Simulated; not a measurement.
# MgScAlO4 (ScAlMgO4): the structure under pressure, part 2 of 4

Aim: for MgScAlO4 (ScAlMgO4), follow the structure under pressure.

DFT PBE, scalar-relativistic, plane waves, PAW. Earlier steps stand in the parts before.

### 3 Relaxing cell and atoms: 5 GPa

It takes the final geometry of step 2.

Input file input.yaml:

```yaml
crystal:
  lattice:
    - [1.6334324598, 0.9430626704, 8.3576204831]
    - [-1.6334324598, 0.9430626704, 8.3576204831]
    - [0.0, -1.8861253408, 8.3576204831]
  atoms:
    - { symbol: Mg, position: [0.7827670247, 0.7827670247, 0.7827670247] }
    - { symbol: Sc, position: [0.9954058761, 0.9954058761, 0.9954058761] }
    - { symbol: Al, position: [0.2132925145, 0.2132925145, 0.2132925145] }
    - { symbol: O, position: [0.8792495436, 0.8792495436, 0.8792495436] }
    - { symbol: O, position: [0.1381293627, 0.1381293627, 0.1381293627] }
    - { symbol: O, position: [0.7030587732, 0.7030587732, 0.7030587732] }
    - { symbol: O, position: [0.2877935652, 0.2877935652, 0.2877935652] }
scf:
  occupations: { method: fixed }
output:
  forces: true
  stress: true
  eigenvalues: true
hamiltonian:
  xc: pbe
kpoints:
  mp_grid: { grid: [6, 6, 6] }
basis:
  ecutwfc: 600
relax:
  f_tol: 0.002
  max_steps: 60
  cell: { stress_tol: 0.05, p_target: 5.0 }
```

Started as:

```console
$ dft run input.yaml --threads 4 --pin off --max-ram 10240MiB --backend cpu --events-out ev --progress --plain --runs-dir out
```

Output:

```text
Warning: RAYON_NUM_THREADS=4 ignored (pool sized by the plan → 4); use --threads N
basis.fft_grid_basis auto: the FFT boxes are laid along the combinations [[1, 0, -1], [0, 1, -1], [0, 0, 1]] of the cell's own vectors, 3.267, 3.267 and 8.568 Å long. The dense box has 27×27×72 points. Along the cell's own vectors, as sized, it would have 72×72×72, 7.11 times as many. Of the 6 symmetry operations that the crystal satisfies within crystal.symmetry.tolerance (time reversal apart; of a slab, those that keep its plane) the dense box along the cell's own vectors carries 6, and the one as laid loses 4 of those. basis.fft_grid_basis: typed keeps the cell's own vectors: state it where this run's energies or levels are differenced outside the engine with another run's, or held beside a run that keeps those vectors.
Engine: dft, x86_64-unknown-linux-gnu
Pseudopotentials: kind: paw
Pseudopotential: Mg, paw, valence charge 10, recommended cutoff 420 eV (normal), Mg.paw
Pseudopotential: Sc, paw, valence charge 11, recommended cutoff 420 eV (normal), Sc.paw
Pseudopotential: Al, paw, valence charge 3, recommended cutoff 420 eV (normal), Al.paw
Pseudopotential: O, paw, valence charge 6, recommended cutoff 420 eV (normal), O.paw
Functional definition: PBE
  parameter kappa = 0.804
  parameter beta = 0.06672455060314922
  exchange = pbe_x(kappa = kappa, mu = beta*pi^2/3)
  correlation = pbe_c(beta = beta)
Crystal: 7 atoms, lattice volume = 77.246 Å³
Basis set: ecut = 600 eV, 2625 PW (Γ), FFT grids on a1−a3, a2−a3, a3, exchange–correlation on 54×54×144 points (8 copies of the dense FFT grid, shifted against one another)
Bands: 31, of which v1, the nominal top of the filled ones, is band 24 counted from 1 (23 counted from 0)
Symmetry: 6 space group operations
Space group: R3m (ITA 160), of the structure as read, at distance tolerance 4.3e-5 Å
k-points: 32 of 216 (time reversal used)
Non-local potential: Mg, projectors of the file, l = 0: 3, l = 1: 2, l = 2: 1
Non-local potential: Sc, projectors of the file, l = 0: 3, l = 1: 2, l = 2: 3, l = 3: 1
Non-local potential: Al, projectors of the file, l = 0: 2, l = 1: 2, l = 2: 1
Non-local potential: O, projectors of the file, l = 0: 2, l = 1: 2, l = 2: 1
PAW form: soft (Blöchl's): semilocal exchange-correlation on the pseudo side does not see the compensation charge
PAW one-centre angular grid: Mg, 110 points (default); XC on 64 Gauss nodes
PAW one-centre angular grid: Sc, 590 points (default); XC on 64 Gauss nodes
PAW one-centre angular grid: Al, 110 points (default); XC on 64 Gauss nodes
PAW one-centre angular grid: O, 110 points (default); XC on 64 Gauss nodes
Initial density: superposition of atomic densities (neutral atoms: chi_scale 0, normalization atom), corrected by the library's trained network
Initial wavefunctions: pseudopotential atomic-orbital guess
Functional: x = pbe(κ = 0.804, μ = 0.2195149727645171), c = pbe(β = 0.06672455060314922)
SCF iter   1: F=—  HF=-6878.556768 eV  |F-HF|=—  |Δ(HF+E_count)|=         —  Δρ=2.22e-3  dr2=4.66e-3  ethr=1.77e-3  ⟨swp⟩=4.1  Hψ=3742  notcnv=0  defer=120
preconditioner: auto → Resta (q_TF=auto, 2.520 Å⁻¹)  ε∞=4.8  [insulator: Δε(μ)=4.281 eV  Ē_g=12.181 eV  n_scr=24 (ndim 8)  ℏωp=23.9 eV  f_vac=0.013  ε∞_Penn≈4.8]
SCF iter   2: F=—  HF=-6878.555820 eV  |F-HF|=—  |Δ(HF+E_count)|=   9.48e-4  Δρ=1.03e-3  dr2=9.04e-4  ethr=9.70e-6  ⟨swp⟩=2.5  Hψ=1915  notcnv=0  defer=156
SCF iter   3: F=—  HF=-6878.555852 eV  |F-HF|=—  |Δ(HF+E_count)|=   3.23e-5  Δρ=4.60e-4  dr2=2.68e-4  ethr=1.88e-6  ⟨swp⟩=2.0  Hψ=1273  notcnv=0  defer=148
SCF iter   4: F=—  HF=-6878.555870 eV  |F-HF|=—  |Δ(HF+E_count)|=   1.76e-5  Δρ=1.43e-4  dr2=1.69e-5  ethr=5.59e-7  ⟨swp⟩=2.0  Hψ=1361  notcnv=0  defer=138
SCF iter   5: F=—  HF=-6878.555840 eV  |F-HF|=—  |Δ(HF+E_count)|=   2.94e-5  Δρ=7.46e-5  dr2=4.71e-6  ethr=3.52e-8  ⟨swp⟩=2.0  Hψ=1451  notcnv=0  defer=72
SCF iter   6: F=—  HF=-6878.555840 eV  |F-HF|=—  |Δ(HF+E_count)|=   1.59e-7  Δρ=2.62e-5  dr2=5.16e-7  ethr=9.82e-9  ⟨swp⟩=2.0  Hψ=1420  notcnv=0  defer=72
SCF iter   7: F=-6878.555840 eV  HF=-6878.555840 eV  |F-HF|=1.16e-8  |Δ(HF+E_count)|=   1.51e-7  Δρ=7.97e-6  dr2=5.11e-8  ethr=2.08e-10  ⟨swp⟩=10.4  Hψ=5068  notcnv=0
SCF 1 converged in 7 iterations: F = -6878.555840 eV  dr2 = 5.11e-8
relax step   1: F+E_penalty+E_count = -6878.55584048 eV  Δ(F+E_penalty+E_count) = +0.000e0 eV  max|allowed force component| = 3.595e-4 eV/Å  Δτ_max = 0.0000 Å  P = -0.002 GPa  Ω = 77.246 Å³  (7 SCF iters, dr2 threshold 1.00e-7 eV, accepted)
Crystal: 7 atoms, lattice volume = 75.928 Å³
Basis set: ecut = 600 eV, 2559 PW (Γ), FFT grids on a1−a3, a2−a3, a3, exchange–correlation on 54×54×144 points (8 copies of the dense FFT grid, shifted against one another)
Initial density: handed on by an earlier stage of this run
Initial wavefunctions: those handed on with the density
iter 1 solved again at ethr=1.56e-5 eV; its pass at ethr=3.10e-3 eV (dr2=7.51e-3 eV) is discarded
SCF iter   1: F=—  HF=-6878.545212 eV  |F-HF|=—  |Δ(HF+E_count)|=         —  Δρ=2.64e-3  dr2=7.60e-3  ethr=1.56e-5  ⟨swp⟩=1.0  Hψ=3976  notcnv=0  defer=89
preconditioner: auto → Resta (q_TF=auto, 2.528 Å⁻¹)  ε∞=3.9  [insulator: Δε(μ)=4.391 eV  Ē_g=15.509 eV  n_scr=24 (ndim 8)  ℏωp=26.3 eV  f_vac=0.010  ε∞_Penn≈3.9]
SCF iter   2: F=—  HF=-6878.543361 eV  |F-HF|=—  |Δ(HF+E_count)|=   1.85e-3  Δρ=9.21e-4  dr2=1.38e-3  ethr=1.56e-5  ⟨swp⟩=2.0  Hψ=1364  notcnv=0  defer=156
SCF iter   3: F=—  HF=-6878.543091 eV  |F-HF|=—  |Δ(HF+E_count)|=   2.71e-4  Δρ=5.04e-4  dr2=3.53e-4  ethr=2.87e-6  ⟨swp⟩=2.0  Hψ=1389  notcnv=0  defer=156
SCF iter   4: F=—  HF=-6878.543022 eV  |F-HF|=—  |Δ(HF+E_count)|=   6.85e-5  Δρ=2.07e-4  dr2=3.04e-5  ethr=7.36e-7  ⟨swp⟩=2.0  Hψ=1411  notcnv=0  defer=125
SCF iter   5: F=—  HF=-6878.543030 eV  |F-HF|=—  |Δ(HF+E_count)|=   7.88e-6  Δρ=9.86e-5  dr2=6.43e-6  ethr=6.34e-8  ⟨swp⟩=2.0  Hψ=1473  notcnv=0  defer=149
SCF iter   6: F=-6878.543032 eV  HF=-6878.543032 eV  |F-HF|=3.05e-7  |Δ(HF+E_count)|=   1.81e-6  Δρ=2.84e-5  dr2=6.75e-7  ethr=1.46e-9  ⟨swp⟩=7.9  Hψ=5452  notcnv=0
SCF 2 converged in 6 iterations: F = -6878.543032 eV  dr2 = 6.75e-7
relax step   2: F+E_penalty+E_count = -6878.54303221 eV  Δ(F+E_penalty+E_count) = +1.281e-2 eV  max|allowed force component| = 1.544e-1 eV/Å  Δτ_max = 0.0075 Å  P = +2.979 GPa  Ω = 75.928 Å³  energy of the carried Pulay correction = +1.700e-4 eV  (6 SCF iters, dr2 threshold 7.00e-7 eV, accepted)
Crystal: 7 atoms, lattice volume = 74.963 Å³
Basis set: ecut = 600 eV, 2511 PW (Γ), FFT grids on a1−a3, a2−a3, a3, exchange–correlation on 54×54×144 points (8 copies of the dense FFT grid, shifted against one another)
iter 1 solved again at ethr=7.38e-6 eV; its pass at ethr=3.10e-3 eV (dr2=3.54e-3 eV) is discarded
SCF iter   1: F=—  HF=-6878.520554 eV  |F-HF|=—  |Δ(HF+E_count)|=         —  Δρ=2.15e-3  dr2=3.64e-3  ethr=7.38e-6  ⟨swp⟩=1.0  Hψ=4122  notcnv=0  defer=115
preconditioner: auto → Resta (q_TF=auto, 2.533 Å⁻¹)  ε∞=3.9  [insulator: Δε(μ)=4.486 eV  Ē_g=15.593 eV  n_scr=24 (ndim 8)  ℏωp=26.4 eV  f_vac=0.010  ε∞_Penn≈3.9]
SCF iter   2: F=—  HF=-6878.519699 eV  |F-HF|=—  |Δ(HF+E_count)|=   8.55e-4  Δρ=7.43e-4  dr2=4.68e-4  ethr=7.38e-6  ⟨swp⟩=2.1  Hψ=1438  notcnv=0  defer=156
SCF iter   3: F=—  HF=-6878.519614 eV  |F-HF|=—  |Δ(HF+E_count)|=   8.51e-5  Δρ=3.76e-4  dr2=1.51e-4  ethr=9.74e-7  ⟨swp⟩=2.0  Hψ=1515  notcnv=0  defer=156
SCF iter   4: F=—  HF=-6878.519619 eV  |F-HF|=—  |Δ(HF+E_count)|=   5.65e-6  Δρ=1.70e-4  dr2=1.95e-5  ethr=3.14e-7  ⟨swp⟩=2.0  Hψ=1358  notcnv=0  defer=156
SCF iter   5: F=—  HF=-6878.519621 eV  |F-HF|=—  |Δ(HF+E_count)|=   1.88e-6  Δρ=6.37e-5  dr2=2.86e-6  ethr=4.06e-8  ⟨swp⟩=2.0  Hψ=1441  notcnv=0  defer=156
SCF iter   6: F=-6878.519623 eV  HF=-6878.519623 eV  |F-HF|=1.66e-7  |Δ(HF+E_count)|=   1.55e-6  Δρ=1.76e-5  dr2=2.68e-7  ethr=1.46e-9  ⟨swp⟩=8.5  Hψ=4909  notcnv=0
SCF 3 converged in 6 iterations: F = -6878.519623 eV  dr2 = 2.68e-7
relax step   3: F+E_penalty+E_count = -6878.51962294 eV  Δ(F+E_penalty+E_count) = +2.341e-2 eV  max|allowed force component| = 6.855e-2 eV/Å  Δτ_max = 0.0157 Å  P = +5.214 GPa  Ω = 74.963 Å³  energy of the carried Pulay correction = +2.961e-4 eV  (6 SCF iters, dr2 threshold 7.00e-7 eV, accepted)
[... 10 lines left out ...]
relax step   4: F+E_penalty+E_count = -6878.52259100 eV  Δ(F+E_penalty+E_count) = -2.968e-3 eV  max|allowed force component| = 1.008e-2 eV/Å  Δτ_max = 0.0039 Å  P = +5.016 GPa  Ω = 75.048 Å³  energy of the carried Pulay correction = +2.854e-4 eV  (5 SCF iters, dr2 threshold 2.94e-7 eV, accepted)
[... 8 lines left out ...]
relax step   5: F+E_penalty+E_count = -6878.52259823 eV  Δ(F+E_penalty+E_count) = -7.226e-6 eV  max|allowed force component| = 1.341e-2 eV/Å  Δτ_max = 0.0016 Å  P = +5.014 GPa  Ω = 75.048 Å³  energy of the carried Pulay correction = +2.854e-4 eV  (5 SCF iters, dr2 threshold 6.35e-9 eV, accepted)
[... 8 lines left out ...]
relax step   6: F+E_penalty+E_count = -6878.52280095 eV  Δ(F+E_penalty+E_count) = -2.027e-4 eV  max|allowed force component| = 4.846e-3 eV/Å  Δτ_max = 0.0004 Å  P = +4.995 GPa  Ω = 75.054 Å³  energy of the carried Pulay correction = +2.846e-4 eV  (4 SCF iters, dr2 threshold 1.12e-8 eV, accepted)
[... 8 lines left out ...]
relax step   7: F+E_penalty+E_count = -6878.52273843 eV  Δ(F+E_penalty+E_count) = +6.252e-5 eV  max|allowed force component| = 4.590e-3 eV/Å  Δτ_max = 0.0003 Å  P = +5.001 GPa  Ω = 75.052 Å³  energy of the carried Pulay correction = +2.849e-4 eV  (5 SCF iters, dr2 threshold 1.47e-9 eV, accepted)
[... 8 lines left out ...]
relax step   8: F+E_penalty+E_count = -6878.52268322 eV  Δ(F+E_penalty+E_count) = +5.521e-5 eV  max|allowed force component| = 2.030e-3 eV/Å  Δτ_max = 0.0002 Å  P = +5.003 GPa  Ω = 75.050 Å³  energy of the carried Pulay correction = +2.851e-4 eV  (5 SCF iters, dr2 threshold 1.32e-9 eV, accepted)
[... 7 lines left out ...]
relax step   9: F+E_penalty+E_count = -6878.52274439 eV  Δ(F+E_penalty+E_count) = -6.117e-5 eV  max|allowed force component| = 1.533e-4 eV/Å  Δτ_max = 0.0001 Å  P = +4.999 GPa  Ω = 75.052 Å³  energy of the carried Pulay correction = +2.849e-4 eV  (5 SCF iters, dr2 threshold 2.57e-10 eV, accepted)
Initial wavefunctions: pseudopotential atomic-orbital guess (no wavefunctions were taken with the density)
iter 1 solved again at ethr=1.27e-8 eV; its pass at ethr=3.10e-3 eV (dr2=6.11e-6 eV) is discarded
SCF iter   1: F=—  HF=-6878.522498 eV  |F-HF|=—  |Δ(HF+E_count)|=         —  Δρ=3.22e-5  dr2=6.82e-8  ethr=1.27e-8  ⟨swp⟩=3.8  Hψ=6656  notcnv=0  defer=154
preconditioner: auto → Resta (q_TF=auto, 2.532 Å⁻¹)  ε∞=3.9  [insulator: Δε(μ)=4.457 eV  Ē_g=15.590 eV  n_scr=24 (ndim 8)  ℏωp=26.4 eV  f_vac=0.012  ε∞_Penn≈3.9]
SCF iter   2: F=—  HF=-6878.522470 eV  |F-HF|=—  |Δ(HF+E_count)|=   2.73e-5  Δρ=1.72e-5  dr2=2.13e-8  ethr=1.42e-10  ⟨swp⟩=2.0  Hψ=1690  notcnv=0  defer=93
SCF iter   3: F=—  HF=-6878.522471 eV  |F-HF|=—  |Δ(HF+E_count)|=   1.07e-7  Δρ=4.24e-6  dr2=6.25e-9  ethr=4.44e-11  ⟨swp⟩=2.0  Hψ=1434  notcnv=0  defer=93
SCF iter   4: F=—  HF=-6878.522471 eV  |F-HF|=—  |Δ(HF+E_count)|=   1.41e-9  Δρ=6.68e-7  dr2=1.60e-10  ethr=1.30e-11  ⟨swp⟩=2.0  Hψ=1434  notcnv=0  defer=93
SCF iter   5: F=-6878.522471 eV  HF=-6878.522471 eV  |F-HF|=1.27e-11  |Δ(HF+E_count)|=  8.91e-11  Δρ=3.10e-7  dr2=3.38e-11  ethr=1.00e-12  ⟨swp⟩=9.9  Hψ=4782  notcnv=0
SCF 10 converged in 5 iterations: F = -6878.522471 eV  dr2 = 3.38e-11
relax step  10: F+E_penalty+E_count = -6878.52247058 eV  Δ(F+E_penalty+E_count) = +2.738e-4 eV  max|allowed force component| = 1.986e-4 eV/Å  Δτ_max = 0.0000 Å  P = +4.998 GPa  Ω = 75.052 Å³  stress off target by 2.44e-3 GPa  SCF on the basis re-selected at this cell (its energy is not comparable with the rows above)  (5 SCF iters)
basis re-selected at this cell: Δ(F+E_penalty+E_count) = +2.738e-4 eV, ΔP = -0.001 GPa vs the last step (what re-selecting the basis moved, of the pressure what is left beyond the Pulay correction that the steps carried, after the strain that the cell walked since its last selection, with what the two solves' SCF thresholds leave and, on support functions, any second-order correction that the steps lacked; it is no measure of the basis error at this ecutwfc). This SCF's stress stands 2.44e-3 GPa from its target on what of the cell is left free (relax.cell.stress_tol is 5.00e-2 GPa) and its largest allowed force component is 1.99e-4 eV/Å (relax.f_tol is 2.00e-3 eV/Å): within both
SCF converged after 5 iterations
Free energy (F): -6878.522471 eV
Harris-Foulkes:  -6878.522471 eV  (|F-HF|=1.27e-11)
Internal energy: -6878.522471 eV  (E = F + TS)
E sigma→0 (E₀):  -6878.522471 eV
Fermi energy:    7.239341 eV
--- Per-component energies (eV) ---
  E_band       = -461.209904
  E_kinetic    = 1077.720318
  E_local      = -3790.846913  (includes V_loc(G=0)·N_el)
  E_nonlocal   = 374.850300
  E_hartree    = 1373.448164
  E_xc         = -475.649330
  E_vxc        = -582.075354  (∫ρ·V_xc dr)
  E_paw        = -2346.691110  (= ΣΔE_a)
  E_vpaw       = -287.757192  (= ΣTr[D̂ρ^β])
  E_aug_tail   = 0.002496  (compensation charges beyond the density's cutoff)
  E_ewald      = -3091.356396
  E_smearing   = -0.000000  (= −TS)
  E_closure    = 0.000000  (closes the sum)
  Σ components = -6878.522471   (vs F -6878.522471, Δ=0.00e0)
--- Forces (eV/Å), atoms counted from 1 ---
  atom   1  Mg    -0.00000000    -0.00000000     0.00010707
  atom   2  Sc     0.00000000     0.00000000     0.00002677
  atom   3  Al     0.00000000     0.00000000     0.00013987
  atom   4  O     -0.00000000    -0.00000000     0.00004097
  atom   5  O     -0.00000000    -0.00000000    -0.00015287
  atom   6  O      0.00000000     0.00000000    -0.00019705
  atom   7  O     -0.00000000    -0.00000000     0.00004601
  max |Σ_I F_I| component: 1.08e-5 eV/Å
--- Stress (GPa, compression-positive) ---
        4.997557       0.000000       0.000000
        0.000000       4.997557       0.000000
        0.000000       0.000000       4.998583
  P = ⅓ Tr σ = 4.9979 GPa (49.979 kbar)
--- Band table (eV; the first three rows and the last of 32) ---
  k-point 0: bands = ["-64.5805", "-39.9061", "-31.3471", "-31.3308", "-31.3308", "-18.6982", "-18.3256", "-18.3256", "-10.9573", "-9.3320", "-8.9949", "-8.1394", "2.8015", "4.2543", "4.2899", "4.2899", "4.9696", "4.9696", "4.9932", "6.3459", "6.3459", "7.0056", "7.0056", "7.2393", "11.6962", "12.2418", "12.2418", "12.8726", "14.4681", "15.1531", "15.1531"]
  k-point 1: bands = ["-64.5800", "-39.8920", "-31.3465", "-31.3391", "-31.3327", "-18.6609", "-18.4755", "-18.3504", "-10.7618", "-9.1557", "-8.9046", "-8.2540", "2.9662", "3.2061", "4.1136", "4.1837", "4.7351", "5.1335", "5.6625", "6.2006", "6.2905", "6.3626", "6.8060", "7.1360", "12.1429", "12.5879", "12.7182", "12.9229", "14.0417", "15.1241", "15.4966"]
  k-point 2: bands = ["-64.5789", "-39.8637", "-31.3573", "-31.3436", "-31.3365", "-18.7664", "-18.5760", "-18.3997", "-10.3143", "-8.9243", "-8.7990", "-8.3313", "1.8753", "3.4197", "3.7983", "3.9711", "4.5158", "5.0157", "5.4262", "5.9675", "6.1046", "6.3560", "6.5821", "6.9588", "11.9582", "12.9396", "13.1449", "13.9132", "14.4544", "15.1704", "15.5249"]
  k-point 31: bands = ["-64.5805", "-39.9061", "-31.3471", "-31.3308", "-31.3308", "-18.6983", "-18.3256", "-18.3256", "-10.9405", "-9.4991", "-8.7568", "-8.2282", "3.0719", "3.5431", "4.2951", "4.2951", "4.9572", "4.9572", "5.9253", "6.3655", "6.3655", "6.6334", "6.9929", "6.9929", "12.1989", "12.2445", "12.2445", "12.8865", "13.6331", "15.1486", "15.1486"]
--- Relaxed structure (9 steps of the walk, 9 accepted, 1 SCFs on fresh bases) ---
  F+E_penalty+E_count = -6878.52247058 eV   max|allowed force component| = 1.986e-4 eV/Å   (the final SCF, on the basis selected at the relaxed cell)
  cell:  # Å, volume = 75.0520 Å³
    - [1.6184328980800304, 0.9344026693718531, 8.271465817654343]
    - [-1.6184328980800304, 0.9344026693718531, 8.271465817654343]
    - [5.196054865370297e-34, -1.8688053387437038, 8.271465817654343]
  atoms:
    - { symbol: Mg, position: [0.7827465601043623, 0.7827465601043623, 0.7827465601043624] }
    - { symbol: Sc, position: [0.9956463750775033, 0.9956463750775033, 0.9956463750775033] }
    - { symbol: Al, position: [0.2131895522000479, 0.2131895522000479, 0.21318955220004795] }
    - { symbol: O, position: [0.8791381707644933, 0.8791381707644933, 0.8791381707644932] }
    - { symbol: O, position: [0.137790508422816, 0.137790508422816, 0.13779050842281604] }
    - { symbol: O, position: [0.7033447042290262, 0.7033447042290262, 0.7033447042290261] }
    - { symbol: O, position: [0.2878407892017507, 0.2878407892017507, 0.28784078920175077] }
```

Wall time 20 s (4 threads of Intel Xeon Platinum 8488C (Sapphire Rapids), shared host); peak memory 0.56 GiB.

Relaxation path:

```csv
step,E - E(step 1) (eV/cell),largest force component (eV/Å),pressure (GPa),volume (Å³)
1,0.0000,0.0004,0.00,77.25
2,0.0128,0.1544,2.98,75.93
3,0.0362,0.0685,5.21,74.96
4,0.0332,0.0101,5.02,75.05
5,0.0332,0.0134,5.01,75.05
6,0.0330,0.0048,5.00,75.05
7,0.0331,0.0046,5.00,75.05
8,0.0332,0.0020,5.00,75.05
9,0.0331,0.0002,5.00,75.05
10,0.0334,0.0002,5.00,75.05
```

Step 1 is the start. Step 10 repeats the geometry before it on a plane-wave basis chosen anew for that cell, so its energy need not be comparable with the rows above.

Lengths and angles in the start's conventional setting:

«Before» is this run's own start.

|  | before | after | change |
| --- | --- | --- | --- |
| a (Å) | 3.267 | 3.237 | -0.9 % |
| b (Å) | 3.267 | 3.237 | -0.9 % |
| c (Å) | 25.073 | 24.814 | -1.0 % |
| volume (Å³/atom) | 11.04 | 10.72 | -2.8 % |
| shortest distance (Å) | 1.868 | 1.852 | -0.8 % |
| space group (0.01 Å) | R3m | R3m | same |

The run keeps the 6 symmetry operations of the start, so it could not have lowered the symmetry.

(Part 2 of 4 ends here.)
